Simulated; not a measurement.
**TiOs: a two-dimensional strain map**

The task, for TiOs: map the energy over biaxial and axial strain.

Method: DFT PBEsol, scalar-relativistic, plane waves, PAW.

### 1 The system as given

It takes space group Pm-3m (No. 221, cubic). Conventional cell: a = 3.080 Å, b = 3.080 Å, c = 3.080 Å, α = 90.00°, β = 90.00°, γ = 90.00°. Ti (site symmetry m-3m) is surrounded by 8 Os at 2.67 Å. Around Os (site symmetry m-3m) lie 8 Ti at 2.67 Å.

Structure file:

```xyz
2
Lattice="3.0800 0.0000 0.0000 0.0000 3.0800 0.0000 0.0000 0.0000 3.0800" Properties=species:S:1:pos:R:3 pbc="T T T"
Ti    1.5400    1.5400    1.5400
Os    0.0000    0.0000    0.0000
```

No relaxation comes first: the listed cell is the starting point.

### 2 Zero of energy

The reference gives a free energy of -13726.3611 eV, pressure -4.57 GPa, largest force 0.000 eV/Å and gap on the mesh none (metal). It was computed beforehand with the settings of the runs below.

### 3 The scan: a two-dimensional strain map

The cell is strained by p along both x and y and by q along z, with fractional coordinates fixed.

### 4 p = -0.050, q = -0.050

Input file input.yaml:

```yaml
crystal:
  lattice:
    - [2.926, 0.0, 0.0]
    - [0.0, 2.926, 0.0]
    - [0.0, 0.0, 2.926]
  atoms:
    - { symbol: Ti, position: [0.5, 0.5, 0.5] }
    - { symbol: Os, position: [0.0, 0.0, 0.0] }
basis:
  ecutwfc: 420
kpoints:
  mp_grid: { grid: [16, 16, 16] }
hamiltonian:
  xc: pbesol
scf:
  occupations: { method: gaussian, width: 0.15 }
output:
  forces: true
  stress: true
  eigenvalues: true
```

Started as:

```console
$ dft run input.yaml --threads 1 --pin off --max-ram 2560MiB --backend cpu --events-out ev --progress --plain --runs-dir out
```

The log of the run (excerpt; [...] marks lines left out):

```text
Warning: RAYON_NUM_THREADS=1 ignored (pool sized by the plan → 1); use --threads N
[...]
Pseudopotentials: kind: paw
Pseudopotential: Ti, paw, valence charge 12, recommended cutoff 420 eV (normal), Ti.paw
Pseudopotential: Os, paw, valence charge 16, recommended cutoff 420 eV (normal), Os.paw
Functional definition: PBEsol
[...]
Crystal: 2 atoms, lattice volume = 25.051 Å³
Basis set: ecut = 420 eV, 461 PW (Γ), exchange–correlation on 40×40×40 points (8 copies of the dense FFT grid, shifted against one another)
Bands: 18, of which v1, the nominal top of the filled ones, is band 14 counted from 1 (13 counted from 0)
Symmetry: 48 space group operations
Space group: Pm-3m (ITA 221), of the structure as read, at distance tolerance 2.9e-5 Å
[...]
SCF converged after 6 iterations
Free energy (F): -13725.879198 eV
[...]
E sigma→0 (E₀):  -13725.876414 eV
Entropy (-TS):   -0.005569 eV (-2.784 meV/atom)
Fermi energy:    24.147283 eV
[...]
--- Forces (eV/Å), atoms counted from 1 ---
  atom   1  Ti     0.00000000     0.00000000     0.00000000
  atom   2  Os    -0.00000000    -0.00000000     0.00000000
[...]
--- Stress (GPa, compression-positive) ---
       48.301335       0.000000       0.000000
        0.000000      48.301335       0.000000
        0.000000       0.000000      48.301335
  P = ⅓ Tr σ = 48.3013 GPa (483.013 kbar)
--- Band table (eV; the first three rows and the last of 165) ---
  k-point 0: bands = ["-61.9010", "-32.2658", "-21.3084", "-21.3084", "-21.3084", "-8.4968", "-8.4968", "-8.4968", "14.8690", "17.5666", "17.5666", "22.5045", "22.5045", "22.5045", "26.3005", "26.3005", "28.6762", "28.6762"]
[...]
```

Run time: 4 s. Hardware: 1 thread of Arm Neoverse V1, shared host; peak memory 0.35 GiB.

### 5 p = -0.050, q = 0.000

input.yaml: that of step 4 with these lines changed.

```diff
@@ -4,3 +4,3 @@
     - [0.0, 2.926, 0.0]
-    - [0.0, 0.0, 2.926]
+    - [0.0, 0.0, 3.08]
   atoms:
@@ -20 +20,5 @@
   eigenvalues: true
+  write_density: true
+  write_potential: true
+  elf: true
+  volumetric_format: npy
```

Started as:

```console
$ dft run input.yaml --threads 1 --pin off --max-ram 2560MiB --backend cpu --events-out ev --progress --plain --runs-dir out
```

The log of the run (excerpt; [...] marks lines left out):

```text
Warning: RAYON_NUM_THREADS=1 ignored (pool sized by the plan → 1); use --threads N
[...]
[... 4 set-up lines as earlier in the session ...]
[...]
Crystal: 2 atoms, lattice volume = 26.369 Å³
[...]
  atom   2  Os     0.00000000     0.00000000     0.00000000
[...]
--- Stress (GPa, compression-positive) ---
       33.873782       0.000000       0.000000
        0.000000      33.873782       0.000000
        0.000000       0.000000      14.420033
  P = ⅓ Tr σ = 27.3892 GPa (273.892 kbar)
--- Band table (eV; the first three rows and the last of 405) ---
  k-point 0: bands = ["-63.2219", "-33.7339", "-22.6914", "-22.5708", "-22.5708", "-10.0155", "-9.9514", "-9.9514", "13.7223", "16.5865", "16.7091", "21.0730", "21.0730", "21.6607", "24.4604", "25.1378", "26.9134", "27.0715"]
[...]
```

It took 13 s on 1 thread of Arm Neoverse V1, shared host; peak memory 0.43 GiB.

Density in a lattice plane of the grid's cell (edges 2.93 and 3.08 Å, at 0.000 of the third edge), which holds Os.

Ten even steps from '0' (0.22 e/Å³) to '9' (7.90 e/Å³):
```
9998631000000000136899
9987531000000000135789
7765321000000000123567
4443210000000000012344
2211100000000000001112
1000000000000000000000
0000000000000000000000
0000000000000000000000
0000000000000000000000
0000000000000000000000
0000000000000000000000
0000000000000000000000
0000000000000000000000
1000000000000000000000
2211100000000000001112
4443210000000000012344
7765321000000000123567
9987531000000000135789
9998631000000000136899
9998642100000001246899
```
Columns run along the first of these edges and rows up along the second, over one cell in 22 and 20 even steps from the bottom left corner. Atoms in the plane (fractional): Os at (0.00, 0.00).

ELF in the same plane.

Ten even steps from '0' (0.22) to '9' (0.69):
```
3579863001343100368975
6799863112444211368997
8999752113454311257999
7777542224555422245777
4443322234555432223344
0011122344444443221110
0001223333333333322100
1122344332212233443221
3444444321000123444444
5555554321000123455555
3444444321000123444444
1122344332212233443221
0001223333333333322100
0011122344444443221110
4443322234555432223344
7777542224555422245777
8999752113454311257999
6799863112444211368997
3579863001343100368975
0258863001343100368852
```
Columns run along the first of these edges and rows up along the second, over one cell in 22 and 20 even steps from the bottom left corner. Atoms in the plane (fractional): Os at (0.00, 0.00).

Both are smooth fields of the valence electrons: close to the nuclei they are not physical.

Outside the cores ELF peaks at 0.49 on the Os–Os line, 1.6 Å from Os; 0.47 between the atoms, 1.5 Å from Os.

### 6 At p = -0.050, q = 0.050

input.yaml: that of step 5 with these lines changed.

```diff
@@ -4,3 +4,3 @@
     - [0.0, 2.926, 0.0]
-    - [0.0, 0.0, 3.08]
+    - [0.0, 0.0, 3.234]
   atoms:
@@ -20,5 +20 @@
   eigenvalues: true
-  write_density: true
-  write_potential: true
-  elf: true
-  volumetric_format: npy
```

Started as:

```console
$ dft run input.yaml --threads 1 --pin off --max-ram 2560MiB --backend cpu --events-out ev --progress --plain --runs-dir out
```

The log of the run (excerpt; [...] marks lines left out):

```text
[...]
SCF converged after 6 iterations
Free energy (F): -13726.144566 eV
[...]
E sigma→0 (E₀):  -13726.141311 eV
Entropy (-TS):   -0.006510 eV (-3.255 meV/atom)
Fermi energy:    21.533466 eV
[...]
--- Forces (eV/Å), atoms counted from 1 ---
  atom   1  Ti     0.00000000    -0.00000000     0.00000000
  atom   2  Os    -0.00000000     0.00000000     0.00000000
[...]
--- Stress (GPa, compression-positive) ---
       21.937946       0.000000       0.000000
        0.000000      21.937946       0.000000
        0.000000       0.000000      -8.740666
  P = ⅓ Tr σ = 11.7117 GPa (117.117 kbar)
--- Band table (eV; the first three rows and the last of 405) ---
  k-point 0: bands = ["-64.4079", "-35.0762", "-23.9150", "-23.7098", "-23.7098", "-11.3781", "-11.2826", "-11.2826", "12.6996", "15.6979", "15.9264", "19.8475", "19.8475", "20.8780", "22.8036", "23.9596", "25.3376", "25.6150"]
[...]
```

Wall time 13 s (1 thread of Arm Neoverse V1, shared host); peak memory 0.45 GiB.

### 7 At p = 0.000, q = -0.050

input.yaml: that of step 6 with these lines changed.

```diff
@@ -2,5 +2,5 @@
   lattice:
-    - [2.926, 0.0, 0.0]
-    - [0.0, 2.926, 0.0]
-    - [0.0, 0.0, 3.234]
+    - [3.08, 0.0, 0.0]
+    - [0.0, 3.08, 0.0]
+    - [0.0, 0.0, 2.926]
   atoms:
```

Started as:

```console
$ dft run input.yaml --threads 1 --pin off --max-ram 2560MiB --backend cpu --events-out ev --progress --plain --runs-dir out
```

The log of the run (excerpt; [...] marks lines left out):

```text
[...]
SCF converged after 6 iterations
Free energy (F): -13726.283708 eV
[...]
E sigma→0 (E₀):  -13726.281159 eV
Entropy (-TS):   -0.005098 eV (-2.549 meV/atom)
Fermi energy:    21.453384 eV
[...]
--- Forces (eV/Å), atoms counted from 1 ---
  atom   1  Ti     0.00000000     0.00000000     0.00000000
  atom   2  Os     0.00000000     0.00000000     0.00000000
[...]
--- Stress (GPa, compression-positive) ---
        3.489760       0.000000       0.000000
        0.000000       3.489760       0.000000
        0.000000       0.000000      23.158137
  P = ⅓ Tr σ = 10.0459 GPa (100.459 kbar)
--- Band table (eV; the first three rows and the last of 405) ---
  k-point 0: bands = ["-64.4998", "-35.1561", "-23.9138", "-23.9138", "-23.7938", "-11.4224", "-11.4224", "-11.3598", "12.6516", "15.7020", "15.8098", "19.6573", "20.2513", "20.2513", "23.0450", "23.7194", "25.3754", "25.3754"]
[...]
```

Wall time 11 s (1 thread of Arm Neoverse V1, shared host); peak memory 0.45 GiB.

### 8 p = 0.000, q = 0.050

input.yaml: that of step 7 with these lines changed.

```diff
@@ -4,3 +4,3 @@
     - [0.0, 3.08, 0.0]
-    - [0.0, 0.0, 2.926]
+    - [0.0, 0.0, 3.234]
   atoms:
```

Started as:

```console
$ dft run input.yaml --threads 1 --pin off --max-ram 2560MiB --backend cpu --events-out ev --progress --plain --runs-dir out
```

The log of the run (excerpt; [...] marks lines left out):

```text
Warning: RAYON_NUM_THREADS=1 ignored (pool sized by the plan → 1); use --threads N
[...]
[... 4 set-up lines as earlier in the session ...]
[...]
Crystal: 2 atoms, lattice volume = 30.679 Å³
[...]
  atom   2  Os     0.00000000     0.00000000     0.00000000
[...]
--- Stress (GPa, compression-positive) ---
      -10.615181       0.000000       0.000000
        0.000000     -10.615181       0.000000
        0.000000       0.000000     -23.989139
  P = ⅓ Tr σ = -15.0732 GPa (-150.732 kbar)
--- Band table (eV; the first three rows and the last of 405) ---
  k-point 0: bands = ["-66.8323", "-37.7696", "-26.2432", "-26.1511", "-26.1511", "-14.0429", "-14.0089", "-14.0089", "10.7542", "14.0622", "14.1637", "17.6750", "17.6750", "18.1351", "20.5342", "21.0392", "22.4389", "22.5570"]
[...]
```

It took 12 s on 1 thread of Arm Neoverse V1, shared host; peak memory 0.46 GiB.

### 9 At p = 0.050, q = -0.050

input.yaml: that of step 8 with these lines changed.

```diff
@@ -2,5 +2,5 @@
   lattice:
-    - [3.08, 0.0, 0.0]
-    - [0.0, 3.08, 0.0]
-    - [0.0, 0.0, 3.234]
+    - [3.234, 0.0, 0.0]
+    - [0.0, 3.234, 0.0]
+    - [0.0, 0.0, 2.926]
   atoms:
```

Started as:

```console
$ dft run input.yaml --threads 1 --pin off --max-ram 2560MiB --backend cpu --events-out ev --progress --plain --runs-dir out
```

The log of the run (excerpt; [...] marks lines left out):

```text
[...]
SCF converged after 6 iterations
Free energy (F): -13726.079093 eV
[...]
E sigma→0 (E₀):  -13726.076550 eV
Entropy (-TS):   -0.005087 eV (-2.544 meV/atom)
Fermi energy:    19.146066 eV
[...]
--- Forces (eV/Å), atoms counted from 1 ---
  atom   1  Ti     0.00000000     0.00000000     0.00000000
  atom   2  Os    -0.00000000     0.00000000     0.00000000
[...]
--- Stress (GPa, compression-positive) ---
      -23.858142       0.000000       0.000000
        0.000000     -23.858142       0.000000
        0.000000       0.000000       7.471150
  P = ⅓ Tr σ = -13.4150 GPa (-134.150 kbar)
--- Band table (eV; the first three rows and the last of 405) ---
  k-point 0: bands = ["-66.7536", "-37.6905", "-26.1686", "-26.1686", "-25.9607", "-13.9677", "-13.9677", "-13.8684", "10.7979", "14.0694", "14.2356", "17.2490", "18.3042", "18.3042", "20.2220", "21.3685", "22.5404", "22.5404"]
[...]
```

Run time: 15 s. Hardware: 1 thread of Arm Neoverse V1, shared host; peak memory 0.46 GiB.

### 10 At p = 0.050, q = 0.000

input.yaml: that of step 9 with these lines changed.

```diff
@@ -4,3 +4,3 @@
     - [0.0, 3.234, 0.0]
-    - [0.0, 0.0, 2.926]
+    - [0.0, 0.0, 3.08]
   atoms:
```

Started as:

```console
$ dft run input.yaml --threads 1 --pin off --max-ram 2560MiB --backend cpu --events-out ev --progress --plain --runs-dir out
```

The log of the run (excerpt; [...] marks lines left out):

```text
Warning: RAYON_NUM_THREADS=1 ignored (pool sized by the plan → 1); use --threads N
[...]
[... 4 set-up lines as earlier in the session ...]
[...]
Crystal: 2 atoms, lattice volume = 32.213 Å³
[...]
  atom   2  Os    -0.00000000    -0.00000000     0.00000000
[...]
--- Stress (GPa, compression-positive) ---
      -28.026532       0.000000       0.000000
        0.000000     -28.026532       0.000000
        0.000000       0.000000     -14.906065
  P = ⅓ Tr σ = -23.6530 GPa (-236.530 kbar)
--- Band table (eV; the first three rows and the last of 405) ---
  k-point 0: bands = ["-67.8942", "-38.9686", "-27.2640", "-27.2640", "-27.1732", "-15.2307", "-15.2307", "-15.1947", "9.9129", "13.3124", "13.3962", "16.5032", "16.9676", "16.9676", "19.3486", "19.8515", "21.1619", "21.1619"]
[...]
```

Run time: 12 s. Hardware: 1 thread of Arm Neoverse V1, shared host; peak memory 0.47 GiB.

### 11 p = 0.050, q = 0.050

input.yaml: that of step 10 with these lines changed.

```diff
@@ -4,3 +4,3 @@
     - [0.0, 3.234, 0.0]
-    - [0.0, 0.0, 3.08]
+    - [0.0, 0.0, 3.234]
   atoms:
```

Started as:

```console
$ dft run input.yaml --threads 1 --pin off --max-ram 2560MiB --backend cpu --events-out ev --progress --plain --runs-dir out
```

The log of the run (excerpt; [...] marks lines left out):

```text
Warning: RAYON_NUM_THREADS=1 ignored (pool sized by the plan → 1); use --threads N
[...]
[... 4 set-up lines as earlier in the session ...]
[...]
Crystal: 2 atoms, lattice volume = 33.824 Å³
[...]
  atom   2  Os    -0.00000000     0.00000000    -0.00000000
[...]
--- Stress (GPa, compression-positive) ---
      -30.588267       0.000000       0.000000
        0.000000     -30.588267       0.000000
        0.000000       0.000000     -30.588267
  P = ⅓ Tr σ = -30.5883 GPa (-305.883 kbar)
--- Band table (eV; the first three rows and the last of 165) ---
  k-point 0: bands = ["-68.9168", "-40.1278", "-28.2487", "-28.2487", "-28.2487", "-16.3775", "-16.3775", "-16.3775", "9.1215", "12.6232", "12.6232", "15.8192", "15.8192", "15.8192", "18.4760", "18.4760", "19.9266", "19.9266"]
[...]
```

Run time: 5.2 s. Hardware: 1 thread of Arm Neoverse V1, shared host; peak memory 0.37 GiB.

### 12 p = -0.050, q = -0.025

input.yaml: that of step 11 with these lines changed.

```diff
@@ -2,5 +2,5 @@
   lattice:
-    - [3.234, 0.0, 0.0]
-    - [0.0, 3.234, 0.0]
-    - [0.0, 0.0, 3.234]
+    - [2.926, 0.0, 0.0]
+    - [0.0, 2.926, 0.0]
+    - [0.0, 0.0, 3.003]
   atoms:
```

Started as:

```console
$ dft run input.yaml --threads 1 --pin off --max-ram 2560MiB --backend cpu --events-out ev --progress --plain --runs-dir out
```

The log of the run (excerpt; [...] marks lines left out):

```text
Warning: RAYON_NUM_THREADS=1 ignored (pool sized by the plan → 1); use --threads N
[...]
[... 4 set-up lines as earlier in the session ...]
[...]
Crystal: 2 atoms, lattice volume = 25.710 Å³
[...]
  atom   2  Os    -0.00000000     0.00000000     0.00000000
[...]
--- Stress (GPa, compression-positive) ---
       40.693707       0.000000       0.000000
        0.000000      40.693707       0.000000
        0.000000       0.000000      29.955049
  P = ⅓ Tr σ = 37.1142 GPa (371.142 kbar)
--- Band table (eV; the first three rows and the last of 405) ---
  k-point 0: bands = ["-62.5796", "-33.0171", "-22.0210", "-21.9566", "-21.9566", "-9.2778", "-9.2412", "-9.2412", "14.2790", "17.0647", "17.1274", "21.7604", "21.7604", "22.0739", "25.3555", "25.7217", "27.7690", "27.8531"]
[...]
```

Run time: 9.8 s. Hardware: 1 thread of Arm Neoverse V1, shared host; peak memory 0.43 GiB.

### 13 p = -0.050, q = 0.025

input.yaml: that of step 12 with these lines changed.

```diff
@@ -4,3 +4,3 @@
     - [0.0, 2.926, 0.0]
-    - [0.0, 0.0, 3.003]
+    - [0.0, 0.0, 3.157]
   atoms:
```

Started as:

```console
$ dft run input.yaml --threads 1 --pin off --max-ram 2560MiB --backend cpu --events-out ev --progress --plain --runs-dir out
```

The log of the run (excerpt; [...] marks lines left out):

```text
[...]
SCF converged after 6 iterations
Free energy (F): -13726.161166 eV
[...]
E sigma→0 (E₀):  -13726.158801 eV
Entropy (-TS):   -0.004730 eV (-2.365 meV/atom)
Fermi energy:    22.165197 eV
[...]
--- Forces (eV/Å), atoms counted from 1 ---
  atom   1  Ti     0.00000000     0.00000000     0.00000000
  atom   2  Os     0.00000000     0.00000000     0.00000000
[...]
--- Stress (GPa, compression-positive) ---
       27.805163       0.000000       0.000000
        0.000000      27.805163       0.000000
        0.000000       0.000000       1.335722
  P = ⅓ Tr σ = 18.9820 GPa (189.820 kbar)
--- Band table (eV; the first three rows and the last of 405) ---
  k-point 0: bands = ["-63.8325", "-34.4196", "-23.3258", "-23.1551", "-23.1551", "-10.7144", "-10.6311", "-10.6311", "13.1967", "16.1296", "16.3099", "20.4358", "20.4358", "21.2629", "23.6110", "24.5491", "26.1042", "26.3260"]
[...]
```

Run time: 9.9 s. Hardware: 1 thread of Arm Neoverse V1, shared host; peak memory 0.44 GiB.

### 14 p = -0.025, q = -0.050

input.yaml: that of step 13 with these lines changed.

```diff
@@ -2,5 +2,5 @@
   lattice:
-    - [2.926, 0.0, 0.0]
-    - [0.0, 2.926, 0.0]
-    - [0.0, 0.0, 3.157]
+    - [3.003, 0.0, 0.0]
+    - [0.0, 3.003, 0.0]
+    - [0.0, 0.0, 2.926]
   atoms:
```

Started as:

```console
$ dft run input.yaml --threads 1 --pin off --max-ram 2560MiB --backend cpu --events-out ev --progress --plain --runs-dir out
```

The log of the run (excerpt; [...] marks lines left out):

```text
[...]
SCF converged after 6 iterations
Free energy (F): -13726.173058 eV
[...]
E sigma→0 (E₀):  -13726.170409 eV
Entropy (-TS):   -0.005297 eV (-2.649 meV/atom)
Fermi energy:    22.748958 eV
[...]
--- Forces (eV/Å), atoms counted from 1 ---
  atom   1  Ti    -0.00000000    -0.00000000    -0.00000000
  atom   2  Os     0.00000000     0.00000000     0.00000000
[...]
--- Stress (GPa, compression-positive) ---
       23.243347      -0.000000       0.000000
       -0.000000      23.243347      -0.000000
        0.000000      -0.000000      34.255621
  P = ⅓ Tr σ = 26.9141 GPa (269.141 kbar)
--- Band table (eV; the first three rows and the last of 405) ---
  k-point 0: bands = ["-63.2468", "-33.7565", "-22.6588", "-22.6588", "-22.5939", "-10.0098", "-10.0098", "-9.9739", "13.7092", "16.6028", "16.6628", "21.0203", "21.3358", "21.3358", "24.6157", "24.9809", "26.9632", "26.9632"]
[...]
```

Run time: 10 s. Hardware: 1 thread of Arm Neoverse V1, shared host; peak memory 0.44 GiB.

### 15 Point p = -0.025, q = 0.000

input.yaml: that of step 14 with these lines changed.

```diff
@@ -4,3 +4,3 @@
     - [0.0, 3.003, 0.0]
-    - [0.0, 0.0, 2.926]
+    - [0.0, 0.0, 3.08]
   atoms:
```

Started as:

```console
$ dft run input.yaml --threads 1 --pin off --max-ram 2560MiB --backend cpu --events-out ev --progress --plain --runs-dir out
```

The log of the run (excerpt; [...] marks lines left out):

```text
Warning: RAYON_NUM_THREADS=1 ignored (pool sized by the plan → 1); use --threads N
[...]
[... 4 set-up lines as earlier in the session ...]
[...]
Crystal: 2 atoms, lattice volume = 27.775 Å³
[...]
  atom   2  Os    -0.00000000     0.00000000     0.00000000
[...]
--- Stress (GPa, compression-positive) ---
       12.463501       0.000000       0.000000
        0.000000      12.463501       0.000000
        0.000000       0.000000       3.510096
  P = ⅓ Tr σ = 9.4790 GPa (94.790 kbar)
--- Band table (eV; the first three rows and the last of 405) ---
  k-point 0: bands = ["-64.5216", "-35.1749", "-23.9339", "-23.8787", "-23.8787", "-11.4411", "-11.4137", "-11.4137", "12.6389", "15.7152", "15.7720", "19.9257", "19.9257", "20.2024", "23.2243", "23.5396", "25.3492", "25.4218"]
[...]
```

It took 14 s on 1 thread of Arm Neoverse V1, shared host; peak memory 0.45 GiB.

### 16 At p = -0.025, q = 0.050

input.yaml: that of step 15 with these lines changed.

```diff
@@ -4,3 +4,3 @@
     - [0.0, 3.003, 0.0]
-    - [0.0, 0.0, 3.08]
+    - [0.0, 0.0, 3.234]
   atoms:
```

Started as:

```console
$ dft run input.yaml --threads 1 --pin off --max-ram 2560MiB --backend cpu --events-out ev --progress --plain --runs-dir out
```

The log of the run (excerpt; [...] marks lines left out):

```text
[...]
SCF converged after 6 iterations
Free energy (F): -13726.260492 eV
[...]
E sigma→0 (E₀):  -13726.257884 eV
Entropy (-TS):   -0.005217 eV (-2.608 meV/atom)
Fermi energy:    20.263468 eV
[...]
--- Forces (eV/Å), atoms counted from 1 ---
  atom   1  Ti     0.00000000     0.00000000     0.00000000
  atom   2  Os    -0.00000000     0.00000000     0.00000000
[...]
--- Stress (GPa, compression-positive) ---
        3.887372       0.000000       0.000000
        0.000000       3.887372       0.000000
        0.000000       0.000000     -18.019295
  P = ⅓ Tr σ = -3.4149 GPa (-34.149 kbar)
--- Band table (eV; the first three rows and the last of 405) ---
  k-point 0: bands = ["-65.6680", "-36.4658", "-25.1263", "-24.9783", "-24.9783", "-12.7532", "-12.6927", "-12.6927", "11.6832", "14.8511", "15.0153", "18.7164", "18.7164", "19.4478", "21.6419", "22.4526", "23.8363", "24.0282"]
[...]
```

Wall time 14 s (1 thread of Arm Neoverse V1, shared host); peak memory 0.46 GiB.

[end of part 1 of 2]
